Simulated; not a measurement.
# Na2S: energies, forces and stress near the listed structure

How do energy, forces, pressure and gap of Na2S change under random distortions, further strains and shifts, distortions that keep the symmetry? Each case is one self-consistent run.

Method: DFT PBEsol, scalar-relativistic, plane waves, PAW.

1 further run of the same task is left out (set aside as unsound or not needed).

**1. The starting structure**

The structure is cubic, space group Fm-3m (No. 225). Conventional cell: a = 6.526 Å, b = 6.526 Å, c = 6.526 Å, α = 90.00°, β = 90.00°, γ = 90.00°. Na (site symmetry -43m) is surrounded by 4 S at 2.83 Å. S (site symmetry m-3m) has 8 Na at 2.83 Å as nearest neighbours.

Structure file:

```
Na S
1.0
     0.00000    3.26300    3.26300
     3.26300    0.00000    3.26300
     3.26300    3.26300    0.00000
Na S
2 1
Direct
  0.25000 0.25000 0.25000
  0.75000 0.75000 0.75000
  0.00000 0.00000 0.00000
```

The structure comes from the Crystallography Open Database.

**2. A change within a subgroup**

Against the listed cell: strain xx, yy, zz, yz, xz, xy = +4.2, +4.2, +4.2, -2.0, +2.0, -2.0 %; atoms moved by 0.03 Å root mean square, at most 0.04 Å.

input.yaml reads:

```yaml
crystal:
  lattice:
    - [0.0, 3.33560175, 3.33560175]
    - [3.46612175, -0.13052, 3.46612175]
    - [3.33560175, 3.33560175, 0.0]
  atoms:
    - { symbol: Na, position: [0.2467494325, 0.2597517025, 0.2467494325] }
    - { symbol: Na, position: [0.7532505675, 0.7402482975, 0.7532505675] }
    - { symbol: S, position: [0.0, 0.0, 0.0] }
basis:
  ecutwfc: 420
kpoints:
  mp_grid: { grid: [8, 8, 8] }
hamiltonian:
  xc: pbesol
scf:
  occupations: { method: gaussian, width: 0.02 }
output:
  forces: true
  stress: true
  eigenvalues: true
```

The program printed (excerpt; [...] marks lines left out):

```text
Warning: RAYON_NUM_THREADS=1 ignored (pool sized by the plan → 1); use --threads N
[...]
Pseudopotentials: kind: paw
Pseudopotential: Na, paw, valence charge 9, recommended cutoff 420 eV (normal), Na.paw
Pseudopotential: S, paw, valence charge 6, recommended cutoff 420 eV (normal), S.paw
Functional definition: PBEsol
[...]
Crystal: 3 atoms, lattice volume = 78.582 Å³
Basis set: ecut = 420 eV, 1525 PW (Γ), exchange–correlation on 64×72×64 points (8 copies of the dense FFT grid, shifted against one another)
Bands: 16, of which v1, the nominal top of the filled ones, is band 12 counted from 1 (11 counted from 0)
Symmetry: 12 space group operations
Space group: R-3m (ITA 166), of the structure as read, at distance tolerance 4.3e-5 Å
k-points: 65 of 512
[...]
SCF iter   1: F=—  HF=-3839.731802 eV  |F-HF|=—  |Δ(HF+E_count)|=         —  Δρ=2.77e-3  dr2=8.66e-3  ethr=1.77e-3  ⟨swp⟩=6.0  Hψ=4956  notcnv=0
[...]
SCF iter   6: F=-3839.726879 eV  HF=-3839.726879 eV  |F-HF|=4.81e-8  |Δ(HF+E_count)|=   3.22e-8  Δρ=6.26e-6  dr2=6.13e-8  ethr=4.17e-10  ⟨swp⟩=5.0  Hψ=4080  notcnv=0
[...]
SCF converged after 6 iterations
Free energy (F): -3839.726879 eV
[...]
E sigma→0 (E₀):  -3839.726879 eV
Fermi energy:    2.336352 eV
[...]
--- Forces (eV/Å), atoms counted from 1 ---
  atom   1  Na    -0.05265758     0.05265758    -0.05265758
  atom   2  Na     0.05265758    -0.05265758     0.05265758
  atom   3  S      0.00000000     0.00000000     0.00000000
[...]
--- Stress (GPa, compression-positive) ---
       -2.952737       0.460205      -0.460205
        0.460205      -2.952737       0.460205
       -0.460205       0.460205      -2.952737
  P = ⅓ Tr σ = -2.9527 GPa (-29.527 kbar)
--- Band table (eV; the first three rows and the last of 65) ---
  k-point 0: bands = ["-48.9359", "-48.9288", "-21.0384", "-21.0341", "-21.0341", "-20.9984", "-20.9984", "-20.9971", "-8.6733", "1.2127", "1.3598", "1.3598", "3.3128", "8.1908", "8.7718", "8.7718"]
[...]
```

Run time: 2.4 s. Hardware: 1 thread of an x86-64 CPU, shared host; peak memory 0.41 GiB.

Sizes of the forces (eV/Å): Na1 0.09, Na2 0.09, S3 0.00.

**3. A distortion that keeps the symmetry**

The change: strain xx, yy, zz, yz, xz, xy = -0.9, -0.9, -0.9, +0.0, +0.0, +0.0 %.

input.yaml reads:

```yaml
crystal:
  lattice:
    - [0.0, 3.23294777, 3.23294777]
    - [3.23294777, 0.0, 3.23294777]
    - [3.23294777, 3.23294777, 0.0]
  atoms:
    - { symbol: Na, position: [0.25, 0.25, 0.25] }
    - { symbol: Na, position: [0.75, 0.75, 0.75] }
    - { symbol: S, position: [0.0, 0.0, 0.0] }
basis:
  ecutwfc: 420
kpoints:
  mp_grid: { grid: [8, 8, 8] }
hamiltonian:
  xc: pbesol
scf:
  occupations: { method: gaussian, width: 0.02 }
output:
  forces: true
  stress: true
  eigenvalues: true
```

The program printed (excerpt; [...] marks lines left out):

```text
Warning: RAYON_NUM_THREADS=1 ignored (pool sized by the plan → 1); use --threads N
[...]
[... 4 set-up lines as earlier in the session ...]
[...]
Crystal: 3 atoms, lattice volume = 67.581 Å³
Basis set: ecut = 420 eV, 1363 PW (Γ), exchange–correlation on 64×64×64 points (8 copies of the dense FFT grid, shifted against one another)
Bands: 16, of which v1, the nominal top of the filled ones, is band 12 counted from 1 (11 counted from 0)
Symmetry: 48 space group operations
Space group: Fm-3m (ITA 225), of the structure as read, at distance tolerance 4.1e-5 Å
k-points: 29 of 512
[...]
SCF iter   1: F=—  HF=-3839.850891 eV  |F-HF|=—  |Δ(HF+E_count)|=         —  Δρ=3.54e-3  dr2=1.26e-2  ethr=1.77e-3  ⟨swp⟩=5.9  Hψ=2241  notcnv=0
[...]
SCF iter   6: F=-3839.844054 eV  HF=-3839.844054 eV  |F-HF|=1.97e-9  |Δ(HF+E_count)|=   3.35e-8  Δρ=1.72e-6  dr2=2.61e-9  ethr=6.44e-11  ⟨swp⟩=2.0  Hψ=1493  notcnv=0
[...]
SCF converged after 6 iterations
Free energy (F): -3839.844054 eV
[...]
E sigma→0 (E₀):  -3839.844054 eV
Fermi energy:    3.409887 eV
[...]
--- Forces (eV/Å), atoms counted from 1 ---
  atom   1  Na     0.00000000    -0.00000000     0.00000000
  atom   2  Na    -0.00000000     0.00000000     0.00000000
  atom   3  S     -0.00000000     0.00000000     0.00000000
[...]
--- Stress (GPa, compression-positive) ---
        0.507217      -0.000000       0.000000
       -0.000000       0.507217      -0.000000
        0.000000       0.000000       0.507217
  P = ⅓ Tr σ = 0.5072 GPa (5.072 kbar)
--- Band table (eV; the first three rows and the last of 29) ---
  k-point 0: bands = ["-47.7190", "-47.7049", "-19.8361", "-19.8361", "-19.8361", "-19.7748", "-19.7748", "-19.7748", "-8.0032", "2.1692", "2.1692", "2.1692", "4.6504", "9.9268", "9.9268", "9.9268"]
[...]
```

Run time: 0.96 s. Hardware: 1 thread of an x86-64 CPU, shared host; peak memory 0.37 GiB.

**4. A distortion that keeps the symmetry**

The change: strain xx, yy, zz, yz, xz, xy = +4.8, +4.8, +4.8, +0.0, +0.0, +0.0 %.

input.yaml, as its differences from that of step 3:

```diff
@@ -2,5 +2,5 @@
   lattice:
-    - [0.0, 3.23294777, 3.23294777]
-    - [3.23294777, 0.0, 3.23294777]
-    - [3.23294777, 3.23294777, 0.0]
+    - [0.0, 3.42086394, 3.42086394]
+    - [3.42086394, 0.0, 3.42086394]
+    - [3.42086394, 3.42086394, 0.0]
   atoms:
```

The program printed (excerpt; [...] marks lines left out):

```text
Warning: RAYON_NUM_THREADS=1 ignored (pool sized by the plan → 1); use --threads N
[...]
[... 4 set-up lines as earlier in the session ...]
[...]
Crystal: 3 atoms, lattice volume = 80.064 Å³
Basis set: ecut = 420 eV, 1471 PW (Γ), exchange–correlation on 72×72×72 points (8 copies of the dense FFT grid, shifted against one another)
Bands: 16, of which v1, the nominal top of the filled ones, is band 12 counted from 1 (11 counted from 0)
[... 1 set-up line as earlier in the session ...]
Space group: Fm-3m (ITA 225), of the structure as read, at distance tolerance 4.3e-5 Å
k-points: 29 of 512
[...]
SCF iter   1: F=—  HF=-3839.718601 eV  |F-HF|=—  |Δ(HF+E_count)|=         —  Δρ=2.59e-3  dr2=7.21e-3  ethr=1.77e-3  ⟨swp⟩=5.9  Hψ=2209  notcnv=0
[...]
SCF iter   6: F=-3839.714159 eV  HF=-3839.714159 eV  |F-HF|=4.11e-8  |Δ(HF+E_count)|=   3.10e-8  Δρ=5.70e-6  dr2=5.20e-8  ethr=4.17e-10  ⟨swp⟩=4.5  Hψ=1557  notcnv=0
[...]
SCF converged after 6 iterations
Free energy (F): -3839.714159 eV
[...]
E sigma→0 (E₀):  -3839.714159 eV
Fermi energy:    2.193552 eV
[...]
--- Forces (eV/Å), atoms counted from 1 ---
  atom   1  Na     0.00000000    -0.00000000    -0.00000000
  atom   2  Na    -0.00000000     0.00000000     0.00000000
  atom   3  S     -0.00000000     0.00000000     0.00000000
[...]
--- Stress (GPa, compression-positive) ---
       -3.249859       0.000000      -0.000000
        0.000000      -3.249859       0.000000
       -0.000000      -0.000000      -3.249859
  P = ⅓ Tr σ = -3.2499 GPa (-32.499 kbar)
--- Band table (eV; the first three rows and the last of 29) ---
  k-point 0: bands = ["-49.0744", "-49.0679", "-21.1724", "-21.1724", "-21.1724", "-21.1371", "-21.1371", "-21.1371", "-8.7556", "1.2057", "1.2057", "1.2057", "3.1811", "8.4030", "8.4030", "8.4030"]
[...]
```

It took 1 s on 1 thread of an x86-64 CPU, shared host; peak memory 0.39 GiB.

**5. A distortion that keeps the symmetry**

The change: strain xx, yy, zz, yz, xz, xy = -1.4, -1.4, -1.4, +0.0, +0.0, +0.0 %.

input.yaml, as its differences from that of step 4:

```diff
@@ -2,5 +2,5 @@
   lattice:
-    - [0.0, 3.42086394, 3.42086394]
-    - [3.42086394, 0.0, 3.42086394]
-    - [3.42086394, 3.42086394, 0.0]
+    - [0.0, 3.21738326, 3.21738326]
+    - [3.21738326, 0.0, 3.21738326]
+    - [3.21738326, 3.21738326, 0.0]
   atoms:
```

The program printed (excerpt; [...] marks lines left out):

```text
Warning: RAYON_NUM_THREADS=1 ignored (pool sized by the plan → 1); use --threads N
[...]
[... 4 set-up lines as earlier in the session ...]
[...]
Crystal: 3 atoms, lattice volume = 66.610 Å³
Basis set: ecut = 420 eV, 1291 PW (Γ), exchange–correlation on 64×64×64 points (8 copies of the dense FFT grid, shifted against one another)
Bands: 16, of which v1, the nominal top of the filled ones, is band 12 counted from 1 (11 counted from 0)
[... 2 set-up lines as earlier in the session ...]
k-points: 29 of 512
[...]
SCF iter   1: F=—  HF=-3839.846404 eV  |F-HF|=—  |Δ(HF+E_count)|=         —  Δρ=3.57e-3  dr2=1.26e-2  ethr=1.77e-3  ⟨swp⟩=5.9  Hψ=2246  notcnv=0
[...]
SCF iter   6: F=-3839.839563 eV  HF=-3839.839563 eV  |F-HF|=1.63e-9  |Δ(HF+E_count)|=   3.24e-8  Δρ=1.59e-6  dr2=2.19e-9  ethr=5.94e-11  ⟨swp⟩=2.0  Hψ=1493  notcnv=0
[...]
SCF converged after 6 iterations
Free energy (F): -3839.839563 eV
[...]
E sigma→0 (E₀):  -3839.839563 eV
Fermi energy:    3.526154 eV
[...]
--- Forces (eV/Å), atoms counted from 1 ---
  atom   1  Na    -0.00000000     0.00000000     0.00000000
  atom   2  Na     0.00000000     0.00000000    -0.00000000
  atom   3  S     -0.00000000     0.00000000     0.00000000
[...]
--- Stress (GPa, compression-positive) ---
        0.979790      -0.000000       0.000000
        0.000000       0.979790      -0.000000
        0.000000       0.000000       0.979790
  P = ⅓ Tr σ = 0.9798 GPa (9.798 kbar)
--- Band table (eV; the first three rows and the last of 29) ---
  k-point 0: bands = ["-47.5968", "-47.5817", "-19.7159", "-19.7159", "-19.7159", "-19.6517", "-19.6517", "-19.6517", "-7.9321", "2.2615", "2.2615", "2.2615", "4.7906", "10.0681", "10.0681", "10.0681"]
[...]
```

It took 0.89 s on 1 thread of an x86-64 CPU, shared host; peak memory 0.37 GiB.

**6. Random moves and strain, cell strained**

Against the listed cell: strain xx, yy, zz, yz, xz, xy = +1.2, -2.0, -1.1, +0.2, -2.0, +1.3 %; atoms moved by 0.25 Å root mean square, at most 0.32 Å.

input.yaml reads:

```yaml
crystal:
  lattice:
    - [-0.02173158, 3.20501649, 3.23431823]
    - [3.23846224, 0.04920604, 3.16338061]
    - [3.34725066, 3.24286729, -0.05958238]
  atoms:
    - { symbol: Na, position: [0.1996720809, 0.2533987128, 0.2552467055] }
    - { symbol: Na, position: [0.7690989887, 0.7137358259, 0.7257646338] }
    - { symbol: S, position: [0.0312319951, 0.0328654612, 0.0189886607] }
basis:
  ecutwfc: 420
kpoints:
  mp_grid: { grid: [8, 8, 8] }
hamiltonian:
  xc: pbesol
scf:
  occupations: { method: gaussian, width: 0.02 }
output:
  forces: true
  stress: true
  eigenvalues: true
```

The program printed (excerpt; [...] marks lines left out):

```text
Warning: RAYON_NUM_THREADS=1 ignored (pool sized by the plan → 1); use --threads N
[...]
[... 4 set-up lines as earlier in the session ...]
[...]
Crystal: 3 atoms, lattice volume = 68.212 Å³
Basis set: ecut = 420 eV, 1335 PW (Γ), exchange–correlation on 64×64×64 points (8 copies of the dense FFT grid, shifted against one another)
Bands: 16, of which v1, the nominal top of the filled ones, is band 12 counted from 1 (11 counted from 0)
Symmetry: 1 space group operations
Space group: P1 (ITA 1), of the structure as read, at distance tolerance 4.1e-5 Å
k-points: 260 of 512 (time reversal used)
[...]
SCF iter   1: F=—  HF=-3839.362583 eV  |F-HF|=—  |Δ(HF+E_count)|=         —  Δρ=3.59e-3  dr2=1.31e-2  ethr=1.77e-3  ⟨swp⟩=6.0  Hψ=20699  notcnv=0
[...]
SCF iter   6: F=-3839.355627 eV  HF=-3839.355627 eV  |F-HF|=1.86e-9  |Δ(HF+E_count)|=   2.08e-8  Δρ=3.91e-6  dr2=9.30e-9  ethr=4.17e-10  ⟨swp⟩=4.0  Hψ=12532  notcnv=0
[...]
SCF converged after 6 iterations
Free energy (F): -3839.355627 eV
[...]
E sigma→0 (E₀):  -3839.355627 eV
Fermi energy:    3.371482 eV
[...]
--- Forces (eV/Å), atoms counted from 1 ---
  atom   1  Na     0.91191641     1.11220774     1.06533700
  atom   2  Na     0.64885941    -0.36200995     0.25986558
  atom   3  S     -1.56078464    -0.75019454    -1.32520585
[...]
--- Stress (GPa, compression-positive) ---
        3.192226       1.674061       3.783045
        1.674061       4.261722       0.890592
        3.783046       0.890592       2.899675
  P = ⅓ Tr σ = 3.4512 GPa (34.512 kbar)
--- Band table (eV; the first three rows and the last of 260) ---
  k-point 0: bands = ["-47.7997", "-47.7832", "-19.9473", "-19.9174", "-19.9160", "-19.8737", "-19.8537", "-19.8448", "-8.0550", "2.0144", "2.1191", "2.2333", "4.5097", "9.5954", "9.9379", "10.2380"]
[...]
```

It took 12 s on 1 thread of an x86-64 CPU, shared host; peak memory 0.61 GiB.

**7. A distortion that keeps the symmetry**

The change: strain xx, yy, zz, yz, xz, xy = +0.2, +0.2, +0.2, +0.0, +0.0, +0.0 %.

input.yaml reads:

```yaml
crystal:
  lattice:
    - [0.0, 3.26867762, 3.26867762]
    - [3.26867762, 0.0, 3.26867762]
    - [3.26867762, 3.26867762, 0.0]
  atoms:
    - { symbol: Na, position: [0.25, 0.25, 0.25] }
    - { symbol: Na, position: [0.75, 0.75, 0.75] }
    - { symbol: S, position: [0.0, 0.0, 0.0] }
basis:
  ecutwfc: 420
kpoints:
  mp_grid: { grid: [8, 8, 8] }
hamiltonian:
  xc: pbesol
scf:
  occupations: { method: gaussian, width: 0.02 }
output:
  forces: true
  stress: true
  eigenvalues: true
```

The program printed (excerpt; [...] marks lines left out):

```text
Warning: RAYON_NUM_THREADS=1 ignored (pool sized by the plan → 1); use --threads N
[...]
[... 4 set-up lines as earlier in the session ...]
[...]
Crystal: 3 atoms, lattice volume = 69.847 Å³
Basis set: ecut = 420 eV, 1363 PW (Γ), exchange–correlation on 64×64×64 points (8 copies of the dense FFT grid, shifted against one another)
Bands: 16, of which v1, the nominal top of the filled ones, is band 12 counted from 1 (11 counted from 0)
[... 2 set-up lines as earlier in the session ...]
k-points: 29 of 512
[...]
SCF iter   1: F=—  HF=-3839.850771 eV  |F-HF|=—  |Δ(HF+E_count)|=         —  Δρ=3.42e-3  dr2=1.25e-2  ethr=1.77e-3  ⟨swp⟩=5.9  Hψ=2245  notcnv=0
[...]
SCF iter   6: F=-3839.844144 eV  HF=-3839.844144 eV  |F-HF|=2.14e-8  |Δ(HF+E_count)|=   4.34e-8  Δρ=4.56e-6  dr2=2.78e-8  ethr=2.55e-10  ⟨swp⟩=2.0  Hψ=1508  notcnv=0
[...]
SCF converged after 6 iterations
Free energy (F): -3839.844144 eV
[...]
E sigma→0 (E₀):  -3839.844144 eV
Fermi energy:    3.152652 eV
[...]
--- Forces (eV/Å), atoms counted from 1 ---
  atom   1  Na     0.00000000     0.00000000     0.00000000
  atom   2  Na    -0.00000000     0.00000000     0.00000000
  atom   3  S     -0.00000000     0.00000000     0.00000000
[...]
--- Stress (GPa, compression-positive) ---
       -0.466172       0.000000       0.000000
        0.000000      -0.466172       0.000000
       -0.000000       0.000000      -0.466172
  P = ⅓ Tr σ = -0.4662 GPa (-4.662 kbar)
--- Band table (eV; the first three rows and the last of 29) ---
  k-point 0: bands = ["-47.9935", "-47.9813", "-20.1064", "-20.1064", "-20.1064", "-20.0512", "-20.0512", "-20.0512", "-8.1611", "1.9649", "1.9649", "1.9649", "4.3402", "9.6120", "9.6120", "9.6120"]
[...]
```

Wall time 0.91 s (1 thread of an x86-64 CPU, shared host); peak memory 0.38 GiB.

**8. A distortion that keeps the symmetry**

The change: strain xx, yy, zz, yz, xz, xy = -0.6, -0.6, -0.6, +0.0, +0.0, +0.0 %.

input.yaml, as its differences from that of step 7:

```diff
@@ -2,5 +2,5 @@
   lattice:
-    - [0.0, 3.26867762, 3.26867762]
-    - [3.26867762, 0.0, 3.26867762]
-    - [3.26867762, 3.26867762, 0.0]
+    - [0.0, 3.24185576, 3.24185576]
+    - [3.24185576, 0.0, 3.24185576]
+    - [3.24185576, 3.24185576, 0.0]
   atoms:
@@ -21 +21,2 @@
   eigenvalues: true
+  populations: true
```

The program printed (excerpt; [...] marks lines left out):

```text
Warning: RAYON_NUM_THREADS=1 ignored (pool sized by the plan → 1); use --threads N
[...]
[... 4 set-up lines as earlier in the session ...]
[...]
Crystal: 3 atoms, lattice volume = 68.141 Å³
Basis set: ecut = 420 eV, 1363 PW (Γ), exchange–correlation on 64×64×64 points (8 copies of the dense FFT grid, shifted against one another)
Bands: 16, of which v1, the nominal top of the filled ones, is band 12 counted from 1 (11 counted from 0)
[... 2 set-up lines as earlier in the session ...]
k-points: 29 of 512
[...]
SCF iter   1: F=—  HF=-3839.852198 eV  |F-HF|=—  |Δ(HF+E_count)|=         —  Δρ=3.50e-3  dr2=1.25e-2  ethr=1.77e-3  ⟨swp⟩=5.9  Hψ=2242  notcnv=0
[...]
SCF converged after 6 iterations
Free energy (F): -3839.845374 eV
[...]
E sigma→0 (E₀):  -3839.845374 eV
Fermi energy:    3.344518 eV
[...]
--- Forces (eV/Å), atoms counted from 1 ---
  atom   1  Na    -0.00000000     0.00000000    -0.00000000
  atom   2  Na    -0.00000000     0.00000000    -0.00000000
  atom   3  S     -0.00000000     0.00000000    -0.00000000
[...]
--- Stress (GPa, compression-positive) ---
        0.250484       0.000000      -0.000000
        0.000000       0.250484      -0.000000
       -0.000000      -0.000000       0.250484
  P = ⅓ Tr σ = 0.2505 GPa (2.505 kbar)
--- Band table (eV; the first three rows and the last of 29) ---
  k-point 0: bands = ["-47.7883", "-47.7746", "-19.9043", "-19.9043", "-19.9043", "-19.8445", "-19.8445", "-19.8445", "-8.0433", "2.1173", "2.1173", "2.1173", "4.5716", "9.8471", "9.8471", "9.8471"]
[...]
--- Löwdin populations: 3 sites ---
  site symbol       q [e]
     0     Na      8.3753
     1     Na      8.3753
     2      S      7.1594
  spilling = 0.003750 (of n_electrons = 24.000000)
```

It took 1.2 s on 1 thread of an x86-64 CPU, shared host; peak memory 0.38 GiB.

Site by site:

```tsv
atom	Löwdin electrons
Na1	8.38
Na2	8.38
S3	7.16
```

**9. All points side by side**

```
step                                    case  energy (meV/atom)  pressure (GPa)  largest force (eV/Å)  gap on the mesh (eV)
                    listed cell, run earlier                  0            -0.3                  0.00                  2.39
   2              a change within a subgroup              +39.4            -3.0                  0.09                  1.95
   3    a distortion that keeps the symmetry               +0.3             0.5                  0.00                  2.48
   4    a distortion that keeps the symmetry              +43.6            -3.2                  0.00                  1.98
   5    a distortion that keeps the symmetry               +1.8             1.0                  0.00                  2.53
   6  random moves and strain, cell strained             +163.1             3.5                  2.18                  2.28
   7    a distortion that keeps the symmetry               +0.3            -0.5                  0.00                  2.38
   8    a distortion that keeps the symmetry               -0.1             0.3                  0.00                  2.45
```

Energies are counted from the listed cell, with the smearing taken to zero. 

At the listed geometry the pressure is -0.3 GPa and the largest force 0.00 eV/Å: close to this functional's equilibrium. The lowest comparable point ties with the listed cell within 3 meV/atom. The costliest is step 6, at 163 meV/atom. Among the distorted cells of the listed formula and level the largest force, 2.18 eV/Å, acts on S3 in step 6. Among the distorted cells of the listed formula and level the gap runs from 1.95 eV to 2.53 eV.

These are semilocal Kohn-Sham gaps, which aren't the measured quantity. Such gaps usually fall short of the measured ones.
